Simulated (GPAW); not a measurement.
The system is Si.

```xyz
2
Lattice="0.0000 2.7219 2.7219 2.7219 0.0000 2.7219 2.7219 2.7219 0.0000" Properties=species:S:1:pos:R:3 pbc="T T T"
Si    2.7219    2.7219    2.7219
Si    4.0828    4.0828    4.0828
```

```yaml
Program: GPAW 26.7.0
Task: relaxation of cell and atoms
Functional: BLYP
Potentials_or_basis: PAW data sets generated in the run's folder for this functional
Cutoff: 600 eV
Basis: pw
k_mesh: 8 × 8 × 8
Occupations: fermi-dirac, width 0.05 eV
Spin: no spin polarisation
```

At the start: pressure 4.4 GPa; volume 20.16 Å³/atom.

Q: How do energy, volume and symmetry change on relaxing?

A: Over 4 steps the energy falls by 13.5 meV/atom and the volume is 21.19 Å³/atom (+5.1 %); space group Fd-3m (No. 227, to 0.05 Å).

The path:
```tsv
step	energy change (eV)	largest force (eV/Å)	pressure (GPa)	volume (Å³)
1	0.0000	0.0000	4.38	40.33
2	-0.0114	0.0000	3.25	40.81
3	-0.0269	0.0000	0.18	42.29
4	-0.0269	0.0000	0.01	42.38
```

Final structure:
```xyz
2
Lattice="0.0000 2.7673 2.7673 2.7673 0.0000 2.7673 2.7673 2.7673 0.0000" Properties=species:S:1:pos:R:3 pbc="T T T"
Si    2.7673    2.7673    2.7673
Si    4.1509    4.1509    4.1509
```

Caveat: the real-space grid changes only in steps as the cell moves.

The BLYP cell relaxation behind this (2 atoms in its input) took 34 s on one thread of Arm Neoverse V1. The host was shared, so the time is rough.
